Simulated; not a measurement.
# TiAl2: debugging inputs, part 2 of 2

This session on TiAl2 sets out to alter the input in ways that users do by mistake, and trace each outcome to its cause.

DFT PBEsol, scalar-relativistic, plane waves, PAW. The steps go on from the part before.

The input of step 2, to which the differences refer:

```yaml
crystal:
  lattice:
    - [1.97955, -6.0472, 0.0]
    - [1.97955, 6.0472, 0.0]
    - [0.0, 0.0, 4.0315]
  atoms:
    - { symbol: Ti, position: [0.649, 0.351, 0.0] }
    - { symbol: Ti, position: [0.351, 0.649, 0.0] }
    - { symbol: Al, position: [0.0, 0.0, 0.0] }
    - { symbol: Al, position: [0.824, 0.176, 0.5] }
    - { symbol: Al, position: [0.176, 0.824, 0.5] }
    - { symbol: Al, position: [0.5, 0.5, 0.5] }
basis:
  ecutwfc: 420
kpoints:
  mp_grid: { grid: [10, 10, 10] }
hamiltonian:
  xc: pbesol
scf:
  occupations: { method: gaussian, width: 0.1 }
output:
  forces: true
  stress: true
  eigenvalues: true
  populations: true
```

## 5. Trial 3: the input is changed

input.yaml, as its differences from that of step 2:

```diff
@@ -2,5 +2,5 @@
   lattice:
-    - [1.97955, -6.0472, 0.0]
-    - [1.97955, 6.0472, 0.0]
-    - [0.0, 0.0, 4.0315]
+    - [3.7408088409, -11.4275563753, 0.0]
+    - [3.7408088409, 11.4275563753, 0.0]
+    - [0.0, 0.0, 7.6184339077]
   atoms:
@@ -15,3 +15,3 @@
 kpoints:
-  mp_grid: { grid: [10, 10, 10] }
+  mp_grid: { grid: [4, 4, 4] }
 hamiltonian:
@@ -20,2 +20,3 @@
   occupations: { method: gaussian, width: 0.1 }
+  max_iter: 80
 output:
@@ -24,2 +25 @@
   eigenvalues: true
-  populations: true
```

Run with:

```sh
$ dft run input.yaml --threads 1 --pin off --max-ram 2560MiB --backend cpu --events-out ev --progress --plain --runs-dir out
```

What it wrote:

```text
Warning: RAYON_NUM_THREADS=1 ignored (pool sized by the plan → 1); use --threads N
band count auto-derived: 27, from the close of a first SCF at 24 (N_el = 36.0; filled up to band 18; 24 by the electrons, moments and atoms)
Engine: dft, x86_64-unknown-linux-gnu
Pseudopotentials: kind: paw
Pseudopotential: Ti, paw, valence charge 12, recommended cutoff 420 eV (normal), Ti.paw
Pseudopotential: Al, paw, valence charge 3, recommended cutoff 420 eV (normal), Al.paw
Functional definition: PBEsol
  exchange = pbesol_x
  correlation = pbesol_c
Crystal: 6 atoms, lattice volume = 651.350 Å³
Basis set: ecut = 420 eV, 12731 PW (Γ), exchange–correlation on 162×162×108 points (8 copies of the dense FFT grid, shifted against one another)
Bands: 24, of which v1, the nominal top of the filled ones, is band 18 counted from 1 (17 counted from 0)
Symmetry: 8 space group operations
Space group: Cmmm (ITA 65), of the structure as read, at distance tolerance 8.7e-5 Å
k-points: 21 of 64
Non-local potential: Ti, projectors of the file, l = 0: 3, l = 1: 2, l = 2: 3, l = 3: 1
Non-local potential: Al, projectors of the file, l = 0: 2, l = 1: 2, l = 2: 1
PAW form: soft (Blöchl's): semilocal exchange-correlation on the pseudo side does not see the compensation charge
PAW frozen core: Ti, regenerated for the run's functional, and the local potential with it (the file was generated under x = pbe(κ = 0.804, μ = 0.2195149727645171), c = pbe(β = 0.06672455060314922))
PAW frozen core: Al, regenerated for the run's functional, and the local potential with it (the file was generated under x = pbe(κ = 0.804, μ = 0.2195149727645171), c = pbe(β = 0.06672455060314922))
PAW one-centre angular grid: Ti, 590 points (default); XC on 64 Gauss nodes
PAW one-centre angular grid: Al, 110 points (default); XC on 64 Gauss nodes
Initial density: superposition of atomic densities (neutral atoms: chi_scale 0, normalization atom), corrected by the library's trained network
Initial wavefunctions: pseudopotential atomic-orbital guess
Functional: x = pbesol(κ = 0.804, μ = 0.12345679012345678), c = pbesol(β = 0.046)
SCF iter   1: F=—  HF=-7021.423427 eV  |F-HF|=—  |Δ(HF+E_count)|=         —  Δρ=3.54e-2  dr2=2.55e1  ethr=1.77e-3  ⟨swp⟩=6.1  Hψ=2273  notcnv=0
preconditioner: auto → LDOS  [metal: Δε(μ)=0.001 eV  Ē_g=1.911 eV  σ=0.100 eV  W_gap=0.00  n_scr=48 (ndim 8)  ℏωp=6.5 eV  f_vac=0.035  D(μ)=96.75/eV (n_scr^D=1520)  β→1.0]
SCF iter   2: F=—  HF=-7020.736309 eV  |F-HF|=—  |Δ(HF+E_count)|=   6.87e-1  Δρ=1.39e-2  dr2=3.91e0  ethr=1.77e-3  ⟨swp⟩=2.4  Hψ=968  notcnv=0
SCF iter   3: F=—  HF=-7020.743264 eV  |F-HF|=—  |Δ(HF+E_count)|=   6.96e-3  Δρ=1.05e-2  dr2=6.48e-1  ethr=1.77e-3  ⟨swp⟩=2.1  Hψ=905  notcnv=0
SCF iter   4: F=—  HF=-7020.738087 eV  |F-HF|=—  |Δ(HF+E_count)|=   5.18e-3  Δρ=9.74e-3  dr2=4.42e-1  ethr=1.77e-3  ⟨swp⟩=1.5  Hψ=725  notcnv=0
SCF iter   5: F=—  HF=-7020.717259 eV  |F-HF|=—  |Δ(HF+E_count)|=   2.08e-2  Δρ=4.24e-3  dr2=3.52e-1  ethr=1.23e-3  ⟨swp⟩=2.0  Hψ=623  notcnv=0
SCF iter   6: F=—  HF=-7020.712022 eV  |F-HF|=—  |Δ(HF+E_count)|=   5.24e-3  Δρ=7.59e-4  dr2=3.38e-3  ethr=9.77e-4  ⟨swp⟩=1.1  Hψ=516  notcnv=0
SCF iter   7: F=—  HF=-7020.714323 eV  |F-HF|=—  |Δ(HF+E_count)|=   2.30e-3  Δρ=2.37e-3  dr2=2.13e-2  ethr=9.39e-6  ⟨swp⟩=3.0  Hψ=1103  notcnv=0
SCF iter   8: F=—  HF=-7020.712317 eV  |F-HF|=—  |Δ(HF+E_count)|=   2.01e-3  Δρ=5.52e-4  dr2=9.54e-4  ethr=9.39e-6  ⟨swp⟩=2.0  Hψ=723  notcnv=0
SCF iter   9: F=—  HF=-7020.712293 eV  |F-HF|=—  |Δ(HF+E_count)|=   2.45e-5  Δρ=5.15e-4  dr2=4.15e-3  ethr=2.65e-6  ⟨swp⟩=2.1  Hψ=635  notcnv=0  recentre
SCF iter  10: F=—  HF=-7020.712236 eV  |F-HF|=—  |Δ(HF+E_count)|=   5.72e-5  Δρ=1.39e-4  dr2=1.33e-4  ethr=2.65e-6  ⟨swp⟩=2.0  Hψ=592  notcnv=0
[... 2 lines left out ...]
SCF iter  13: F=—  HF=-7020.712217 eV  |F-HF|=—  |Δ(HF+E_count)|=   4.91e-7  Δρ=1.58e-5  dr2=9.15e-7  ethr=4.12e-9  ⟨swp⟩=3.8  Hψ=1206  notcnv=0
SCF iter  14: F=-7020.712217 eV  HF=-7020.712217 eV  |F-HF|=1.90e-8  |Δ(HF+E_count)|=   4.98e-8  Δρ=3.71e-6  dr2=5.09e-8  ethr=2.78e-10  ⟨swp⟩=5.8  Hψ=2361  notcnv=0
SCF 1, on 24 bands, converged in 14 iterations: F = -7020.712217 eV; the run's SCF on all bands comes behind
The result of the SCF on 24 bands, without a stress, told ahead of the SCF on all bands, whose result is the run's:
SCF converged after 14 iterations
Free energy (F): -7020.712217 eV
Harris-Foulkes:  -7020.712217 eV  (|F-HF|=1.90e-8)
Internal energy: -7020.391950 eV  (E = F + TS)
E sigma→0 (E₀):  -7020.552084 eV
Entropy (-TS):   -0.320267 eV (-53.378 meV/atom)
Fermi energy:    -1.044915 eV
--- Per-component energies (eV) ---
  E_band       = -718.324851
  E_kinetic    = 583.779077
  E_local      = -3953.458575  (includes V_loc(G=0)·N_el)
  E_nonlocal   = 78.351323
  E_hartree    = 1619.617182
  E_xc         = -311.616780
  E_vxc        = -307.318548  (∫ρ·V_xc dr)
  E_paw        = -3865.427110  (= ΣΔE_a)
  E_vpaw       = -358.912135  (= ΣTr[D̂ρ^β])
  E_aug_tail   = 0.000225  (compensation charges beyond the density's cutoff)
  E_ewald      = -1171.992619
  E_core_change = 0.355325  (= ΣΔE_core)
  E_smearing   = -0.320267  (= −TS)
  E_closure    = 0.000000  (closes the sum)
  Σ components = -7020.712217   (vs F -7020.712217, Δ=0.00e0)
--- Forces (eV/Å), atoms counted from 1 ---
  atom   1  Ti     0.00000000     0.17265773     0.00000000
  atom   2  Ti     0.00000000    -0.17265773     0.00000000
  atom   3  Al     0.00000000     0.00000000     0.00000000
  atom   4  Al     0.00000000     0.07004339     0.00000000
  atom   5  Al     0.00000000    -0.07004339     0.00000000
  atom   6  Al     0.00000000     0.00000000     0.00000000
  max |Σ_I F_I| component: 3.94e-31 eV/Å
--- Band table (eV; the first three rows and the last of 21) ---
  k-point 0: bands = ["-58.8597", "-58.8597", "-35.2357", "-35.2357", "-35.2328", "-35.2328", "-35.2271", "-35.2271", "-5.7405", "-5.4601", "-5.3414", "-5.2202", "-1.9019", "-1.8378", "-1.1586", "-1.1388", "-1.0295", "-1.0292", "-1.0289", "-0.9632", "-0.9629", "-0.9527", "-0.9467", "-0.9460"]
  k-point 1: bands = ["-58.8597", "-58.8597", "-35.2357", "-35.2357", "-35.2328", "-35.2328", "-35.2271", "-35.2271", "-5.6968", "-5.4458", "-5.3354", "-5.2761", "-2.0631", "-1.8508", "-1.1326", "-1.0944", "-1.0788", "-1.0753", "-0.9908", "-0.9763", "-0.9605", "-0.9445", "-0.9406", "-0.9145"]
  k-point 2: bands = ["-58.8597", "-58.8597", "-35.2357", "-35.2357", "-35.2328", "-35.2328", "-35.2271", "-35.2271", "-5.6417", "-5.3982", "-5.3768", "-5.3293", "-2.2034", "-1.7980", "-1.1186", "-1.1139", "-1.0452", "-1.0259", "-1.0258", "-1.0171", "-1.0021", "-0.9931", "-0.9334", "-0.9077"]
  k-point 20: bands = ["-58.8597", "-58.8597", "-35.2357", "-35.2357", "-35.2328", "-35.2328", "-35.2271", "-35.2271", "-5.5936", "-5.4949", "-5.3976", "-5.2599", "-2.2711", "-1.7342", "-1.1632", "-1.1564", "-1.0745", "-1.0719", "-0.9910", "-0.9501", "-0.9500", "-0.9204", "-0.9195", "-0.9030"]
Of that result alone: the bands leave out some 2.614e-2 electrons a cell, over the threshold 1e-3 (by scf.eigensolver.empty_state_threshold): the first level above them, at -0.9266 eV, would hold 9.430e-2 of 2 at k-index 8, k = (0.0000, -0.5000, -0.5000) — in the run's first SCF, on fewer bands than the run's own 27
Bands: 27, of which v1, the nominal top of the filled ones, is band 18 counted from 1 (17 counted from 0)
Initial density: handed on by an earlier stage of this run
iter 1 solved again at ethr=1.87e-5 eV; its pass at ethr=3.10e-3 eV (dr2=6.75e-3 eV) is discarded
SCF iter   1: F=—  HF=-7020.712882 eV  |F-HF|=—  |Δ(HF+E_count)|=         —  Δρ=7.61e-5  dr2=4.05e-5  ethr=1.87e-5  ⟨swp⟩=2.4  Hψ=7060  notcnv=0
automatic band count: the SCF goes on with 36 bands, as 27 were too few: the levels above may hold too much charge
eigensolver tolerance schedule: the retry pair's looser diagonalisation over-reported the residual by 165.46 of it (diagonalisation noise at an unbounded share of the residual, at the tolerance the schedule requests for it); recorded, not acted on — ethr = c·dr2/N_el stays at c = 1.0e-1
preconditioner: auto → Kerker (q_TF=auto, 1.684 Å⁻¹)  [metal: Δε(μ)=0.002 eV  Ē_g=2.598 eV  σ=0.100 eV  W_gap=0.01  n_scr=48 (ndim 8)  ℏωp=6.5 eV  f_vac=0.001  D(μ)=64.91/eV (n_scr^D=828)]
SCF iter   2: F=—  HF=-7020.712930 eV  |F-HF|=—  |Δ(HF+E_count)|=   4.83e-5  Δρ=6.27e-5  dr2=1.28e-5  ethr=1.13e-7  ⟨swp⟩=2.5  Hψ=1142  notcnv=0
SCF iter   3: F=—  HF=-7020.712935 eV  |F-HF|=—  |Δ(HF+E_count)|=   4.62e-6  Δρ=1.12e-4  dr2=4.24e-5  ethr=3.54e-8  ⟨swp⟩=1.1  Hψ=795  notcnv=0  recentre
SCF iter   4: F=—  HF=-7020.712931 eV  |F-HF|=—  |Δ(HF+E_count)|=   4.31e-6  Δρ=1.67e-5  dr2=8.79e-7  ethr=3.54e-8  ⟨swp⟩=1.0  Hψ=756  notcnv=0
SCF iter   5: F=—  HF=-7020.712931 eV  |F-HF|=—  |Δ(HF+E_count)|=   2.85e-7  Δρ=5.76e-6  dr2=1.83e-7  ethr=2.44e-9  ⟨swp⟩=2.0  Hψ=972  notcnv=0
SCF iter   6: F=—  HF=-7020.712931 eV  |F-HF|=—  |Δ(HF+E_count)|=   1.10e-7  Δρ=1.28e-5  dr2=5.88e-7  ethr=2.78e-10  ⟨swp⟩=5.3  Hψ=2393  notcnv=0  recentre
SCF iter   7: F=-7020.712931 eV  HF=-7020.712931 eV  |F-HF|=7.67e-9  |Δ(HF+E_count)|=   4.21e-8  Δρ=1.05e-6  dr2=1.81e-8  ethr=2.78e-10  ⟨swp⟩=3.0  Hψ=2124  notcnv=0
SCF 2 converged in 7 iterations: F = -7020.712931 eV  dr2 = 1.81e-8
SCF converged after 21 iterations (14 of them on 24 bands)
Free energy (F): -7020.712931 eV
Harris-Foulkes:  -7020.712931 eV  (|F-HF|=7.67e-9)
Internal energy: -7020.388420 eV  (E = F + TS)
E sigma→0 (E₀):  -7020.550675 eV
Entropy (-TS):   -0.324511 eV (-54.085 meV/atom)
Fermi energy:    -1.045048 eV
--- Per-component energies (eV) ---
  E_band       = -718.308057
  E_kinetic    = 583.786518
  E_local      = -3953.477233  (includes V_loc(G=0)·N_el)
  E_nonlocal   = 78.356286
  E_hartree    = 1619.628553
  E_xc         = -311.616025
  E_vxc        = -307.317744  (∫ρ·V_xc dr)
  E_paw        = -3865.429451  (= ΣΔE_a)
  E_vpaw       = -358.916283  (= ΣTr[D̂ρ^β])
  E_aug_tail   = 0.000225  (compensation charges beyond the density's cutoff)
  E_ewald      = -1171.992619
  E_core_change = 0.355325  (= ΣΔE_core)
  E_smearing   = -0.324511  (= −TS)
  E_closure    = -0.000000  (closes the sum)
  Σ components = -7020.712931   (vs F -7020.712931, Δ=0.00e0)
--- Forces (eV/Å), atoms counted from 1 ---
  atom   1  Ti     0.00000000     0.17260277     0.00000000
  atom   2  Ti     0.00000000    -0.17260277     0.00000000
  atom   3  Al     0.00000000     0.00000000     0.00000000
  atom   4  Al     0.00000000     0.06978407     0.00000000
  atom   5  Al     0.00000000    -0.06978407     0.00000000
  atom   6  Al    -0.00000000     0.00000000     0.00000000
  max |Σ_I F_I| component: 1.97e-31 eV/Å
--- Stress (GPa, compression-positive) ---
       -1.942602       0.000000       0.000000
        0.000000      -1.934191       0.000000
        0.000000       0.000000      -1.945792
  P = ⅓ Tr σ = -1.9409 GPa (-19.409 kbar)
--- Band table (eV; the first three rows and the last of 21) ---
  k-point 0: bands = ["-58.8590", "-58.8590", "-35.2351", "-35.2351", "-35.2323", "-35.2322", "-35.2263", "-35.2263", "-5.7403", "-5.4599", "-5.3412", "-5.2200", "-1.9020", "-1.8379", "-1.1583", "-1.1386", "-1.0292", "-1.0291", "-1.0287", "-0.9629", "-0.9626", "-0.9520", "-0.9461", "-0.9460", "-0.9121", "-0.7964", "-0.7290", "-0.6536", "-0.2749", "-0.2561", "-0.1825", "-0.0667", "0.1018", "0.2226", "0.2780", "0.3132"]
  k-point 1: bands = ["-58.8590", "-58.8590", "-35.2351", "-35.2351", "-35.2323", "-35.2322", "-35.2263", "-35.2263", "-5.6966", "-5.4456", "-5.3352", "-5.2758", "-2.0632", "-1.8509", "-1.1322", "-1.0941", "-1.0784", "-1.0751", "-0.9904", "-0.9758", "-0.9600", "-0.9446", "-0.9404", "-0.9146", "-0.7444", "-0.6866", "-0.6482", "-0.6460", "-0.5616", "-0.4115", "-0.1937", "-0.0101", "0.1014", "0.2355", "0.2596", "0.2713"]
  k-point 2: bands = ["-58.8590", "-58.8590", "-35.2351", "-35.2351", "-35.2323", "-35.2322", "-35.2263", "-35.2263", "-5.6415", "-5.3980", "-5.3766", "-5.3291", "-2.2035", "-1.7981", "-1.1182", "-1.1135", "-1.0447", "-1.0255", "-1.0254", "-1.0171", "-1.0020", "-0.9928", "-0.9334", "-0.9077", "-0.8073", "-0.7700", "-0.6241", "-0.5158", "-0.4464", "-0.3178", "-0.2236", "-0.1316", "0.1786", "0.2160", "0.2862", "0.2965"]
  k-point 20: bands = ["-58.8590", "-58.8590", "-35.2351", "-35.2351", "-35.2323", "-35.2322", "-35.2263", "-35.2263", "-5.5934", "-5.4947", "-5.3974", "-5.2597", "-2.2712", "-1.7343", "-1.1628", "-1.1559", "-1.0744", "-1.0716", "-0.9905", "-0.9501", "-0.9493", "-0.9200", "-0.9195", "-0.9030", "-0.7448", "-0.6268", "-0.5933", "-0.4383", "-0.3857", "-0.2947", "-0.1939", "-0.1759", "-0.0870", "-0.0058", "0.0828", "0.1218"]
```

Wall time 34 s (1 thread of Intel Xeon 6975P-C (Granite Rapids), shared host); peak memory 1 GiB.

Cause: The run finishes without an error. The fault is lattice vectors in bohr read as angstrom. Every length is 1.89 times too long, so the atoms are nearly free. It gives an energy at zero smearing 4.65 eV per atom above the sound run's, a pressure of -1.9 GPa against -2.8 and a largest force of 0.17 eV/Å against 0.86. The cure is the vectors in angstrom.

## 6. Trial 4: an altered input

input.yaml, as its differences from that of step 2:

```diff
@@ -20,2 +20,4 @@
   occupations: { method: gaussian, width: 0.1 }
+  max_iter: 12
+  convergence: { dr2_threshold: "1e-19 eV" }
 output:
@@ -24,2 +26 @@
   eigenvalues: true
-  populations: true
```

Run with:

```sh
$ dft run input.yaml --threads 1 --pin off --max-ram 2560MiB --backend cpu --events-out ev --progress --plain --runs-dir out
```

What it wrote:

```text
Warning: RAYON_NUM_THREADS=1 ignored (pool sized by the plan → 1); use --threads N
Engine: dft, x86_64-unknown-linux-gnu
Pseudopotentials: kind: paw
Pseudopotential: Ti, paw, valence charge 12, recommended cutoff 420 eV (normal), Ti.paw
Pseudopotential: Al, paw, valence charge 3, recommended cutoff 420 eV (normal), Al.paw
Functional definition: PBEsol
  exchange = pbesol_x
  correlation = pbesol_c
Crystal: 6 atoms, lattice volume = 96.520 Å³
Basis set: ecut = 420 eV, 1899 PW (Γ), exchange–correlation on 90×90×54 points (8 copies of the dense FFT grid, shifted against one another)
Bands: 24, of which v1, the nominal top of the filled ones, is band 18 counted from 1 (17 counted from 0)
Symmetry: 8 space group operations
Space group: Cmmm (ITA 65), of the structure as read, at distance tolerance 4.6e-5 Å
k-points: 186 of 1000
Non-local potential: Ti, projectors of the file, l = 0: 3, l = 1: 2, l = 2: 3, l = 3: 1
Non-local potential: Al, projectors of the file, l = 0: 2, l = 1: 2, l = 2: 1
PAW form: soft (Blöchl's): semilocal exchange-correlation on the pseudo side does not see the compensation charge
PAW frozen core: Ti, regenerated for the run's functional, and the local potential with it (the file was generated under x = pbe(κ = 0.804, μ = 0.2195149727645171), c = pbe(β = 0.06672455060314922))
PAW frozen core: Al, regenerated for the run's functional, and the local potential with it (the file was generated under x = pbe(κ = 0.804, μ = 0.2195149727645171), c = pbe(β = 0.06672455060314922))
PAW one-centre angular grid: Ti, 590 points (default); XC on 64 Gauss nodes
PAW one-centre angular grid: Al, 110 points (default); XC on 64 Gauss nodes
Initial density: superposition of atomic densities (neutral atoms: chi_scale 0, normalization atom), corrected by the library's trained network
Initial wavefunctions: pseudopotential atomic-orbital guess
Functional: x = pbesol(κ = 0.804, μ = 0.12345679012345678), c = pbesol(β = 0.046)
SCF iter   1: F=—  HF=-7048.484660 eV  |F-HF|=—  |Δ(HF+E_count)|=         —  Δρ=4.40e-3  dr2=1.26e-2  ethr=1.77e-3  ⟨swp⟩=6.1  Hψ=22591  notcnv=0
preconditioner: auto → Kerker (q_TF=auto, 2.315 Å⁻¹)  [metal: Δε(μ)=0.009 eV  Ē_g=4.707 eV  σ=0.100 eV  W_gap=0.05  n_scr=26 (ndim 8)  ℏωp=16.9 eV  f_vac=0.000  D(μ)=2.37/eV (n_scr^D=14)]
SCF iter   2: F=—  HF=-7048.481651 eV  |F-HF|=—  |Δ(HF+E_count)|=   3.01e-3  Δρ=1.93e-3  dr2=3.13e-3  ethr=3.51e-5  ⟨swp⟩=2.8  Hψ=9140  notcnv=0  defer=67
SCF iter   3: F=—  HF=-7048.481090 eV  |F-HF|=—  |Δ(HF+E_count)|=   5.60e-4  Δρ=5.30e-4  dr2=4.33e-4  ethr=8.70e-6  ⟨swp⟩=2.7  Hψ=6698  notcnv=0  defer=67
SCF iter   4: F=—  HF=-7048.481013 eV  |F-HF|=—  |Δ(HF+E_count)|=   7.70e-5  Δρ=5.34e-5  dr2=4.56e-6  ethr=1.20e-6  ⟨swp⟩=2.0  Hψ=5769  notcnv=0  defer=67
SCF iter   5: F=—  HF=-7048.481146 eV  |F-HF|=—  |Δ(HF+E_count)|=   1.32e-4  Δρ=1.77e-5  dr2=2.83e-7  ethr=1.27e-8  ⟨swp⟩=2.0  Hψ=6048  notcnv=0  defer=67
SCF iter   6: F=—  HF=-7048.481147 eV  |F-HF|=—  |Δ(HF+E_count)|=   1.08e-6  Δρ=3.50e-6  dr2=1.35e-8  ethr=7.87e-10  ⟨swp⟩=2.7  Hψ=7042  notcnv=0  defer=67
SCF iter   7: F=—  HF=-7048.481147 eV  |F-HF|=—  |Δ(HF+E_count)|=   3.04e-9  Δρ=9.08e-7  dr2=4.52e-10  ethr=3.74e-11  ⟨swp⟩=2.0  Hψ=7147  notcnv=0  defer=68
SCF iter   8: F=—  HF=-7048.481147 eV  |F-HF|=—  |Δ(HF+E_count)|=  1.64e-10  Δρ=1.75e-7  dr2=2.06e-11  ethr=1.25e-12  ⟨swp⟩=2.2  Hψ=7436  notcnv=0  defer=69
SCF iter   9: F=—  HF=-7048.481147 eV  |F-HF|=—  |Δ(HF+E_count)|=  1.82e-12  Δρ=3.48e-8  dr2=1.23e-12  ethr=5.73e-14 (applied; sched 1.00e-12)  ⟨swp⟩=2.6  Hψ=7511  notcnv=0  defer=208
SCF iter  10: F=—  HF=-7048.481147 eV  |F-HF|=—  |Δ(HF+E_count)|=  1.82e-12  Δρ=7.24e-9  dr2=7.84e-14  ethr=1.00e-12  ⟨swp⟩=4.9  Hψ=14083  notcnv=0
SCF iter  11: F=—  HF=-7048.481147 eV  |F-HF|=—  |Δ(HF+E_count)|=  5.46e-12  Δρ=1.82e-9  dr2=3.14e-15  ethr=1.00e-12  ⟨swp⟩=1.0  Hψ=10610  notcnv=0
SCF iter  12: F=—  HF=-7048.481147 eV  |F-HF|=—  |Δ(HF+E_count)|=  1.82e-12  Δρ=3.63e-10  dr2=1.78e-16  ethr=1.00e-12  ⟨swp⟩=1.0  Hψ=11818  notcnv=0
Error: did not converge after 12 iterations: dr2 = 1.78e-16 (threshold 1.00e-19), under the density mixer `msr1`, which `scf.mixing.algorithm: auto` chose by the deck's other keys (type `scf.mixing.algorithm: msr1` to keep it); raise `scf.max_iter`, which need not help a stalled SCF, or adjust the mixing (`scf.mixing`) or, under a smearing, its width (`scf.occupations.width`, in either direction: another width is another result); this SCF holds its density and magnetisation to the symmetry operations that it keeps, and cannot end on a state that breaks one of them: if the state sought breaks one, re-run with `crystal.symmetry.detect: false`, without `crystal.symmetry.time_reversal: true`, on a non-collinear deck whose state breaks time reversal, with `crystal.symmetry.time_reversal: false` beside it (there exact exchange or a DFT+U term alone can polarise the run; a magnetic state wants starting moments), where the deck allows it (that run may end on another state, and need not converge either); this run sums exchange and correlation on more points than the dense box has (`basis.xc_grid`), where a deck that converges on the dense box may not converge: try another level (where the key is left out runs that use forces, runs that use the stress, dielectric runs by a finite field, finite-displacement phonons, runs of phonons.displacement_patterns under a GGA or a meta-GGA, phonons by method: dfpt, dielectric runs by the response, runs on support functions, runs on PAW files under a meta-GGA or a hybrid on one, runs at kind: all_electron or under a hybrid on a GGA, runs under a text's formulas of a gradient, and runs on PAW files that evaluate rPW86 or Becke's exchange or LYP's correlation can take a finer level, which can go by the root key accuracy; a number is taken as typed), or, where it is served, `1`, the dense box, on which forces and the stress change with where the atoms sit on the grid; a lower level also moves a field's Born charges, by the response (dielectric, § Limitations, in the input reference) or by a finite field; under a meta-GGA, try another mixer (`scf.mixing.algorithm: anderson` or `broyden`); mind that the stability of the state on which such a run converges can go unchecked at the default of `scf.lower_state_search`; see `basis.xc_grid`, Limitations — the other mixer that `auto` picks from is left to try (`scf.mixing.algorithm: broyden`); it can need more iterations, either can converge an SCF that the other leaves open, and the two can end on different states; the input reference at `scf.mixing.algorithm` says more, and from which start to try it
```

It took 15 s on 1 thread of Intel Xeon 6975P-C (Granite Rapids), shared host; peak memory 0.63 GiB.

**Diagnosis.** The run did not converge. The fault is an SCF threshold too tight for the iterations allowed. The residual can't fall so far within the iterations allowed. The cure is the default threshold.

## 7. Summary of results

The summary covers parts 1 to 2.

```
quantity                                                                 value
 trial 1        a cutoff meant in rydberg typed as eV: converged, wrong result
 trial 2                      one k-point for a metal: converged, wrong result
 trial 3     lattice vectors in bohr read as angstrom: converged, wrong result
 trial 4  an SCF threshold too tight for the iterations allowed: not converged
```

**Reading.** The listed cell is far from this method's equilibrium (-2.8 GPa, forces up to 0.86 eV/Å), so its values are not those of the relaxed crystal. Of the 4 altered inputs in this session: 1 not converged or ended by an error and 3 finished with a wrong result. Those that finish are the dangerous kind: their numbers look like results, and only the log's warnings or a comparison with a sound run give them away. In some runs cutoff or mesh lie under the advised values, so their numbers carry a basis error.
